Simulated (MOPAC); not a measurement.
**PM6-D3H4 run of C8H17Br (1-bromooctane)**

What is the adiabatic ionisation energy of C8H17Br (1-bromooctane) at PM6-D3H4? 

The results are computed with MOPAC 23.2.5.

15 further runs of the same task are left out: 15 set aside as unsound or not needed.

**What was measured.**

From CRC Handbook of Chemistry and Physics, for the gas at 298.15 K: heat of formation -45.2 kcal/mol.

The runs below are set against these values where they give the same quantity.

## 1. The molecule

The species is C8H17Br (26 atoms), meant as a singlet with charge 0. SMILES: `CCCCCCCCBr`. All atoms were displaced at random from a relaxed shape. The run starts from this shape.

Some bond lengths: C1–C2 1.551 Å, C2–C3 1.502 Å, C3–C4 1.546 Å, C4–C5 1.534 Å, C5–C6 1.516 Å, C6–C7 1.516 Å, C7–C8 1.536 Å, C8–Br9 1.954 Å, C1–H10 1.071 Å, C1–H11 1.071 Å, C1–H12 1.100 Å, C2–H13 1.113 Å, C2–H14 1.092 Å, C3–H15 1.104 Å, C3–H16 1.103 Å, C4–H17 1.097 Å. Some angles: C1–C2–C3 111.7°, C2–C3–C4 112.8°, C3–C4–C5 112.2°, C4–C5–C6 112.8°, C5–C6–C7 112.5°, C6–C7–C8 110.3°, C7–C8–Br9 111.5°, C1–C2–H13 108.5°, C1–C2–H14 109.8°, C3–C2–H13 110.7°.

## 2. A geometry optimisation at PM6-D3H4

Input file calc.mop:

```
PM6-D3H4 SINGLET GNORM=0.05 MULLIK EF CYCLES=300 DISP PRECISE AUX(PRECISION=9) THREADS=1
C8H17Br charge 0

C     -3.005834    -2.555543    -1.733150
C     -1.578637    -2.053370    -1.393126
C     -1.605695    -0.697645    -0.747538
C     -0.193270    -0.165646    -0.410524
C     -0.236440     1.224766     0.235459
C      1.142796     1.810203     0.465039
C      1.917900     1.067405     1.535435
C      3.260477     1.764923     1.802805
Br     4.277662     0.847502     3.196483
H     -3.466852    -1.883412    -2.427988
H     -3.579573    -2.639322    -0.832734
H     -2.911522    -3.545586    -2.203789
H     -0.980480    -2.030454    -2.331057
H     -1.079726    -2.770864    -0.737622
H     -2.207559    -0.716879     0.177954
H     -2.108216     0.021639    -1.416161
H      0.388636    -0.133056    -1.340372
H      0.280604    -0.897078     0.251148
H     -0.813248     1.885489    -0.430167
H     -0.787728     1.163010     1.173951
H      1.036645     2.854726     0.750339
H      1.715539     1.787770    -0.477288
H      1.345770     1.025170     2.467075
H      2.139158     0.038819     1.234109
H      3.118300     2.768851     2.191818
H      3.879042     1.796602     0.941030
```

Run with:

```console
mopac calc.mop
```

calc.out:

```text
MOPAC v23.2.5
PM6-D3H4 CALCULATION RESULTS

 *  PM6-D3H4   - CORRECT DISPERSION AND HYDROGEN BOND TERMS USING THE D3H4 METHOD
 *  SINGLET    - SPIN STATE DEFINED AS A SINGLET
 *  PRECISE    - TIGHTER CRITERIA TO BE USED
 *  EF         - USE EF ROUTINE FOR MINIMUM SEARCH
 *  THREADS=1  - MULTI-THREADING NOT USED
 *  CYCLES=    - DO A MAXIMUM OF 300 STEPS
 *  GNORM      - EXIT WHEN GRADIENT NORM DROPS BELOW 0.050
 *  AUX        - OUTPUT AUXILIARY INFORMATION
 *  DISP       - PRINT DISPERSION AND HYDROGEN BOND ENERGIES
 *  MULLIK     - THE MULLIKEN ANALYSIS TO BE PERFORMED
PM6-D3H4 SINGLET GNORM=0.05 MULLIK EF CYCLES=300 DISP PRECISE AUX(PRECISION=9) THREADS=1
 C8H17Br charge 0

   ATOM   CHEMICAL          X               Y               Z
  NUMBER   SYMBOL      (ANGSTROMS)     (ANGSTROMS)     (ANGSTROMS)

     1       C         -3.00583400  *  -2.55554300  *  -1.73315000  *
     2       C         -1.57863700  *  -2.05337000  *  -1.39312600  *
     3       C         -1.60569500  *  -0.69764500  *  -0.74753800  *
     4       C         -0.19327000  *  -0.16564600  *  -0.41052400  *
     5       C         -0.23644000  *   1.22476600  *   0.23545900  *
     6       C          1.14279600  *   1.81020300  *   0.46503900  *
     7       C          1.91790000  *   1.06740500  *   1.53543500  *
     8       C          3.26047700  *   1.76492300  *   1.80280500  *
     9      Br          4.27766200  *   0.84750200  *   3.19648300  *
    10       H         -3.46685200  *  -1.88341200  *  -2.42798800  *
[... 12 lines of this table left out ...]
    23       H          1.34577000  *   1.02517000  *   2.46707500  *
    24       H          2.13915800  *   0.03881900  *   1.23410900  *
    25       H          3.11830000  *   2.76885100  *   2.19181800  *
    26       H          3.87904200  *   1.79660200  *   0.94103000  *

          CARTESIAN COORDINATES

    NO.       ATOM           X           Y           Z

     1         C         -3.0058     -2.5555     -1.7332
     2         C         -1.5786     -2.0534     -1.3931
     3         C         -1.6057     -0.6976     -0.7475
     4         C         -0.1933     -0.1656     -0.4105
     5         C         -0.2364      1.2248      0.2355
     6         C          1.1428      1.8102      0.4650
     7         C          1.9179      1.0674      1.5354
     8         C          3.2605      1.7649      1.8028
     9        Br          4.2777      0.8475      3.1965
    10         H         -3.4669     -1.8834     -2.4280
[... 12 lines of this table left out ...]
    23         H          1.3458      1.0252      2.4671
    24         H          2.1392      0.0388      1.2341
    25         H          3.1183      2.7689      2.1918
    26         H          3.8790      1.7966      0.9410

           Empirical Formula: C8 H17 Br  =    26 atoms

      MOLECULAR POINT GROUP   :   C1

 SINGLET STATE CALCULATION

      RHF CALCULATION, NO. OF DOUBLY OCCUPIED LEVELS = 28

          Geometry optimization using EF

          DIAGONAL MATRIX USED AS START HESSIAN

 CYCLE:     1 TIME:   0.023 TIME LEFT:  2.00D  GRAD.:    98.951 HEAT: -20.76709
 CYCLE:     2 TIME:   0.012 TIME LEFT:  2.00D  GRAD.:   106.111 HEAT: -21.43160
 CYCLE:     3 TIME:   0.027 TIME LEFT:  2.00D  GRAD.:    35.811 HEAT: -25.46045
 CYCLE:     4 TIME:   0.023 TIME LEFT:  2.00D  GRAD.:    27.280 HEAT: -26.00491
 CYCLE:     5 TIME:   0.023 TIME LEFT:  2.00D  GRAD.:    10.858 HEAT: -26.28037
 CYCLE:     6 TIME:   0.023 TIME LEFT:  2.00D  GRAD.:     9.280 HEAT: -26.32361
 CYCLE:     7 TIME:   0.012 TIME LEFT:  2.00D  GRAD.:     8.988 HEAT: -26.35125
 CYCLE:     8 TIME:   0.023 TIME LEFT:  2.00D  GRAD.:     5.584 HEAT: -26.38323
 CYCLE:     9 TIME:   0.023 TIME LEFT:  2.00D  GRAD.:     4.580 HEAT: -26.39552
 CYCLE:    10 TIME:   0.012 TIME LEFT:  2.00D  GRAD.:     4.316 HEAT: -26.40865
 CYCLE:    11 TIME:   0.023 TIME LEFT:  2.00D  GRAD.:     4.031 HEAT: -26.41539
 CYCLE:    12 TIME:   0.012 TIME LEFT:  2.00D  GRAD.:     3.190 HEAT: -26.42211
 CYCLE:    13 TIME:   0.012 TIME LEFT:  2.00D  GRAD.:     4.265 HEAT: -26.42385
 CYCLE:    14 TIME:   0.012 TIME LEFT:  2.00D  GRAD.:     4.788 HEAT: -26.42358
 CYCLE:    15 TIME:   0.012 TIME LEFT:  2.00D  GRAD.:     3.429 HEAT: -26.42926
 CYCLE:    16 TIME:   0.012 TIME LEFT:  2.00D  GRAD.:     4.286 HEAT: -26.42759
 CYCLE:    17 TIME:   0.012 TIME LEFT:  2.00D  GRAD.:     3.556 HEAT: -26.43172
 CYCLE:    18 TIME:   0.016 TIME LEFT:  2.00D  GRAD.:     3.662 HEAT: -26.43167
 CYCLE:    19 TIME:   0.012 TIME LEFT:  2.00D  GRAD.:     2.173 HEAT: -26.43660
 CYCLE:    20 TIME:   0.012 TIME LEFT:  2.00D  GRAD.:     1.852 HEAT: -26.43803
 CYCLE:    21 TIME:   0.012 TIME LEFT:  2.00D  GRAD.:     1.169 HEAT: -26.44002
 CYCLE:    22 TIME:   0.012 TIME LEFT:  2.00D  GRAD.:     1.055 HEAT: -26.44192
 CYCLE:    23 TIME:   0.012 TIME LEFT:  2.00D  GRAD.:     1.319 HEAT: -26.44444
 CYCLE:    24 TIME:   0.016 TIME LEFT:  2.00D  GRAD.:     1.075 HEAT: -26.44600
 CYCLE:    25 TIME:   0.012 TIME LEFT:  2.00D  GRAD.:     0.760 HEAT: -26.44676
 CYCLE:    26 TIME:   0.012 TIME LEFT:  2.00D  GRAD.:     1.095 HEAT: -26.44711
 CYCLE:    27 TIME:   0.012 TIME LEFT:  2.00D  GRAD.:     0.701 HEAT: -26.44792
 CYCLE:    28 TIME:   0.012 TIME LEFT:  2.00D  GRAD.:     0.916 HEAT: -26.44869
 CYCLE:    29 TIME:   0.016 TIME LEFT:  2.00D  GRAD.:     0.689 HEAT: -26.44920
 CYCLE:    30 TIME:   0.012 TIME LEFT:  2.00D  GRAD.:     0.516 HEAT: -26.44950
 CYCLE:    31 TIME:   0.012 TIME LEFT:  2.00D  GRAD.:     0.451 HEAT: -26.44977
 CYCLE:    32 TIME:   0.012 TIME LEFT:  2.00D  GRAD.:     0.382 HEAT: -26.45001
 CYCLE:    33 TIME:   0.012 TIME LEFT:  2.00D  GRAD.:     0.432 HEAT: -26.45020
 CYCLE:    34 TIME:   0.016 TIME LEFT:  2.00D  GRAD.:     0.398 HEAT: -26.45045
 CYCLE:    35 TIME:   0.012 TIME LEFT:  2.00D  GRAD.:     0.429 HEAT: -26.45089
 CYCLE:    36 TIME:   0.012 TIME LEFT:  2.00D  GRAD.:     0.476 HEAT: -26.45119
 CYCLE:    37 TIME:   0.012 TIME LEFT:  2.00D  GRAD.:     0.414 HEAT: -26.45139
 CYCLE:    38 TIME:   0.016 TIME LEFT:  2.00D  GRAD.:     0.335 HEAT: -26.45161
 CYCLE:    39 TIME:   0.012 TIME LEFT:  2.00D  GRAD.:     0.387 HEAT: -26.45199
 CYCLE:    40 TIME:   0.012 TIME LEFT:  2.00D  GRAD.:     0.399 HEAT: -26.45212
 CYCLE:    41 TIME:   0.016 TIME LEFT:  2.00D  GRAD.:     0.249 HEAT: -26.45227
 CYCLE:    42 TIME:   0.012 TIME LEFT:  2.00D  GRAD.:     0.225 HEAT: -26.45240
 CYCLE:    43 TIME:   0.012 TIME LEFT:  2.00D  GRAD.:     0.249 HEAT: -26.45248
 CYCLE:    44 TIME:   0.012 TIME LEFT:  2.00D  GRAD.:     0.207 HEAT: -26.45257
 CYCLE:    45 TIME:   0.012 TIME LEFT:  2.00D  GRAD.:     0.145 HEAT: -26.45263
 CYCLE:    46 TIME:   0.012 TIME LEFT:  2.00D  GRAD.:     0.157 HEAT: -26.45270
 CYCLE:    47 TIME:   0.012 TIME LEFT:  2.00D  GRAD.:     0.154 HEAT: -26.45275
 CYCLE:    48 TIME:   0.016 TIME LEFT:  2.00D  GRAD.:     0.132 HEAT: -26.45279
 CYCLE:    49 TIME:   0.012 TIME LEFT:  2.00D  GRAD.:     0.149 HEAT: -26.45283
 CYCLE:    50 TIME:   0.012 TIME LEFT:  2.00D  GRAD.:     0.169 HEAT: -26.45287
 CYCLE:    51 TIME:   0.012 TIME LEFT:  2.00D  GRAD.:     0.167 HEAT: -26.45291
 CYCLE:    52 TIME:   0.012 TIME LEFT:  2.00D  GRAD.:     0.150 HEAT: -26.45299
 CYCLE:    53 TIME:   0.012 TIME LEFT:  2.00D  GRAD.:     0.121 HEAT: -26.45302
 CYCLE:    54 TIME:   0.012 TIME LEFT:  2.00D  GRAD.:     0.139 HEAT: -26.45307
 CYCLE:    55 TIME:   0.012 TIME LEFT:  2.00D  GRAD.:     0.112 HEAT: -26.45310
 CYCLE:    56 TIME:   0.012 TIME LEFT:  2.00D  GRAD.:     0.111 HEAT: -26.45314
 CYCLE:    57 TIME:   0.012 TIME LEFT:  2.00D  GRAD.:     0.098 HEAT: -26.45317
 CYCLE:    58 TIME:   0.016 TIME LEFT:  2.00D  GRAD.:     0.082 HEAT: -26.45316
 CYCLE:    59 TIME:   0.012 TIME LEFT:  2.00D  GRAD.:     0.084 HEAT: -26.45325
 CYCLE:    60 TIME:   0.012 TIME LEFT:  2.00D  GRAD.:     0.087 HEAT: -26.45328
 CYCLE:    61 TIME:   0.012 TIME LEFT:  2.00D  GRAD.:     0.075 HEAT: -26.45331
 CYCLE:    62 TIME:   0.016 TIME LEFT:  2.00D  GRAD.:     0.109 HEAT: -26.45333
 CYCLE:    63 TIME:   0.012 TIME LEFT:  2.00D  GRAD.:     0.075 HEAT: -26.45335
 CYCLE:    64 TIME:   0.012 TIME LEFT:  2.00D  GRAD.:     0.048 HEAT: -26.45336

     GRADIENT =  0.04843 IS LESS THAN CUTOFF =  0.05000

 -------------------------------------------------------------------------------
 PM6-D3H4 SINGLET GNORM=0.05 MULLIK EF CYCLES=300 DISP PRECISE AUX(PRECISION=9) THREADS=1
 C8H17Br charge 0

     GEOMETRY OPTIMISED USING EIGENVECTOR FOLLOWING (EF).
     SCF FIELD WAS ACHIEVED

                              PM6-D3H4 CALCULATION

          FINAL HEAT OF FORMATION =        -26.45336 KCAL/MOL =    -110.68087 KJ/MOL

          TOTAL ENERGY            =     -33216.73812 KCAL/MOL = ELECTRONIC ENERGY + CORE-CORE REPULSION
          ENERGY OF ATOMS         =      33175.46644 KCAL/MOL
                              SUM =        -41.27168 KCAL/MOL
          DISPERSION ENERGY       =         -3.10546 KCAL/MOL
          H - H CORRECTION ENERGY =         17.92378 KCAL/MOL
                              SUM =        -26.45336 KCAL/MOL = FINAL HEAT OF FORMATION

          TOTAL ENERGY            =      -1440.41409 EV
          ELECTRONIC ENERGY       =      -7621.95477 EV
          CORE-CORE REPULSION     =       6181.54068 EV
          COSMO AREA              =        220.92 SQUARE ANGSTROMS
          COSMO VOLUME            =        220.35 CUBIC ANGSTROMS

          GRADIENT NORM           =          0.04843          =       0.00950 PER ATOM
          IONIZATION POTENTIAL    =         10.475247 EV
          HOMO LUMO ENERGIES (EV) =        -10.475 -0.021
          NO. OF FILLED LEVELS    =         28
          MOLECULAR WEIGHT        =        193.1263         POINT GROUP:  C1

          MOLECULAR DIMENSIONS (Angstroms)

            Atom       Atom       Distance
            H    12   Br     9    10.04920
            H    19    H    14     4.04721
            H    11    H    26     3.13140

          SCF CALCULATIONS        =         72

          WALL-CLOCK TIME         =      0.902 SECONDS
          COMPUTATION TIME        =      0.904 SECONDS

   ATOM   CHEMICAL          X               Y               Z
  NUMBER   SYMBOL      (ANGSTROMS)     (ANGSTROMS)     (ANGSTROMS)

     1       C         -2.99458969  *  -2.57861563  *  -1.73475307  *
     2       C         -1.58878158  *  -2.07004775  *  -1.40350232  *
     3       C         -1.62450747  *  -0.67195493  *  -0.76356964  *
     4       C         -0.20919915  *  -0.17162554  *  -0.43120402  *
     5       C         -0.24798803  *   1.21365788  *   0.23364277  *
     6       C          1.14989787  *   1.81433301  *   0.45416479  *
     7       C          1.94326648  *   1.08127453  *   1.55025121  *
     8       C          3.26179385  *   1.79303073  *   1.82170807  *
     9      Br          4.29551634  *   0.83511166  *   3.20733837  *
    10       H         -3.49705979  *  -1.88900306  *  -2.44850868  *
[... 12 lines of this table left out ...]
    23       H          1.33418249  *   1.04213118  *   2.48691355  *
    24       H          2.14405888  *   0.03117581  *   1.22359043  *
    25       H          3.10383413  *   2.81678938  *   2.22259902  *
    26       H          3.91291639  *   1.81079045  *   0.92192551  *

                             CARTESIAN COORDINATES

   1    C       -2.994589687    -2.578615629    -1.734753069
   2    C       -1.588781576    -2.070047753    -1.403502324
   3    C       -1.624507473    -0.671954925    -0.763569637
   4    C       -0.209199153    -0.171625542    -0.431204016
   5    C       -0.247988030     1.213657881     0.233642770
   6    C        1.149897869     1.814333014     0.454164788
   7    C        1.943266481     1.081274532     1.550251209
   8    C        3.261793851     1.793030725     1.821708066
   9   Br        4.295516341     0.835111663     3.207338372
  10    H       -3.497059794    -1.889003059    -2.448508682
[... 12 lines of this table left out ...]
  23    H        1.334182487     1.042131176     2.486913546
  24    H        2.144058884     0.031175810     1.223590427
  25    H        3.103834127     2.816789383     2.222599025
  26    H        3.912916386     1.810790449     0.921925511

           Empirical Formula: C8 H17 Br  =    26 atoms

      MOLECULAR POINT GROUP   :   C1

                  EIGENVALUES
 -29.17082 -28.18961 -26.96346 -26.08507 -24.44031 -22.05596 -21.09782 -20.05918
 -19.69951 -16.69870 -16.45037 -15.28796 -15.03169 -14.58321 -14.12862 -14.04897
 -13.42411 -12.91459 -12.70213 -12.56029 -11.99717 -11.82750 -11.59899 -11.43332
 -11.25235 -11.16788 -10.50166 -10.47525  -0.02097   3.49277   3.95992   3.99065
   4.13147   4.35900   4.73016   4.85366   4.90897   5.36762   5.38922   5.41786
   5.59979   5.82305   5.87249   5.87906   6.05949   6.10736   6.16527   6.26207
   6.28946   6.42485   6.51627   6.52938   6.73274 114.19689 114.20614 114.33127
 114.34336 114.42692

              NET ATOMIC CHARGES AND DIPOLE CONTRIBUTIONS

  ATOM NO.   TYPE          CHARGE      No. of ELECS.   s-Pop       p-Pop       d-Pop
    1          C          -0.462672        4.4627     1.09119     3.37148
    2          C          -0.226523        4.2265     1.08637     3.14016
    3          C          -0.269446        4.2694     1.09289     3.17656
    4          C          -0.262856        4.2629     1.09181     3.17104
    5          C          -0.261199        4.2612     1.09187     3.16933
    6          C          -0.264603        4.2646     1.09273     3.17188
    7          C          -0.265349        4.2653     1.09225     3.17309
    8          C          -0.208255        4.2083     1.11590     3.09235
    9         Br          -0.177675        7.1777     1.99049     5.17951     0.00767
   10          H           0.147386        0.8526     0.85261
[... 12 lines of this table left out ...]
   23          H           0.152363        0.8476     0.84764
   24          H           0.153603        0.8464     0.84640
   25          H           0.162756        0.8372     0.83724
   26          H           0.163091        0.8369     0.83691
 DIPOLE           X         Y         Z       TOTAL
 POINT-CHG.    -1.723     0.959    -1.881     2.725
 HYBRID         0.317    -0.195     0.384     0.534
 SUM           -1.406     0.764    -1.497     2.191

          ATOMIC ORBITAL ELECTRON POPULATIONS

     Atom    s        px        py        pz      x^2-y^2     xz        z^2       yz        xy
    1  C   1.09119   1.06547   1.14698   1.15903
    2  C   1.08637   1.01362   1.01822   1.10832
    3  C   1.09289   1.02954   1.02948   1.11754
    4  C   1.09181   1.03525   1.02300   1.11279
    5  C   1.09187   1.02051   1.02970   1.11912
    6  C   1.09273   1.01689   1.08451   1.07048
    7  C   1.09225   0.99033   1.09180   1.09096
    8  C   1.11590   1.01304   1.06598   1.01333
    9 Br   1.99049   1.76623   1.81350   1.59978   0.00094   0.00224   0.00141   0.00186   0.00123
   10  H   0.85261
   11  H   0.85227
   12  H   0.85427
   13  H   0.87275
   14  H   0.87213
   15  H   0.86634
   16  H   0.86725
   17  H   0.86719
   18  H   0.86584
   19  H   0.86679
   20  H   0.86447
   21  H   0.86764
   22  H   0.86368
   23  H   0.84764
   24  H   0.84640
   25  H   0.83724
   26  H   0.83691

           MULLIKEN POPULATION ANALYSIS

        MULLIKEN POPULATIONS AND CHARGES

      NO.  ATOM   POPULATION      CHARGE
        1    C     4.586753     -0.586753
        2    C     4.300118     -0.300118
        3    C     4.348595     -0.348595
        4    C     4.340681     -0.340681
        5    C     4.339678     -0.339678
        6    C     4.343865     -0.343865
        7    C     4.359284     -0.359284
        8    C     4.426827     -0.426827
        9   Br     7.004635     -0.004635
       10    H     0.811833      0.188167
[... 12 lines of this table left out ...]
       23    H     0.808075      0.191925
       24    H     0.807043      0.192957
       25    H     0.808036      0.191964
       26    H     0.807582      0.192418

          Chemical-Potential Equalization

          Energy                    =                  NaN   kcal/mol
          Pot(1)                    =                  NaN   eV
          Dipole correction(1)      =                  NaN   au

 *                    *
 * JOB ENDED NORMALLY *
 *                    *

 TOTAL JOB TIME:             0.91 SECONDS

 == MOPAC DONE ==
```

Wall time 0.92 s (1 thread of Arm Neoverse N1, shared host).

Steps, from the record of the run:

| step | energy from the first frame kept (eV) | largest force (eV/Å) |
| --- | --- | --- |
| 0 | 0.0000 | 1.4681 |
| 3 | -0.2271 | 0.5496 |
| 6 | -0.2422 | 0.1575 |
| 9 | -0.2446 | 0.0892 |
| 12 | -0.2453 | 0.0882 |
| 15 | -0.2455 | 0.0775 |
| 18 | -0.2459 | 0.0472 |
| 21 | -0.2461 | 0.0150 |
| 24 | -0.2463 | 0.0117 |
| 27 | -0.2464 | 0.0193 |
| 30 | -0.2464 | 0.0067 |
| 33 | -0.2465 | 0.0067 |
| 36 | -0.2465 | 0.0067 |
| 39 | -0.2465 | 0.0068 |
| 42 | -0.2465 | 0.0034 |
| 45 | -0.2466 | 0.0025 |
| 48 | -0.2466 | 0.0021 |
| 51 | -0.2466 | 0.0026 |
| 54 | -0.2466 | 0.0017 |
| 57 | -0.2466 | 0.0013 |
| 60 | -0.2466 | 0.0013 |
| 63 | -0.2466 | 0.0008 |

After the run. Some bond lengths: C1–C2 1.531 Å, C2–C3 1.538 Å, C3–C4 1.537 Å, C4–C5 1.537 Å, C5–C6 1.537 Å, C6–C7 1.539 Å, C7–C8 1.523 Å, C8–Br9 1.976 Å, C1–H10 1.112 Å, C1–H11 1.113 Å, C1–H12 1.113 Å, C2–H13 1.116 Å, C2–H14 1.116 Å, C3–H15 1.115 Å, C3–H16 1.115 Å, C4–H17 1.115 Å. Some angles: C1–C2–C3 111.8°, C2–C3–C4 111.4°, C3–C4–C5 111.3°, C4–C5–C6 113.0°, C5–C6–C7 112.6°, C6–C7–C8 110.5°, C7–C8–Br9 110.6°, C1–C2–H13 109.1°, C1–C2–H14 109.1°, C3–C2–H13 109.2°.

(Continued in part 2 of 2.)
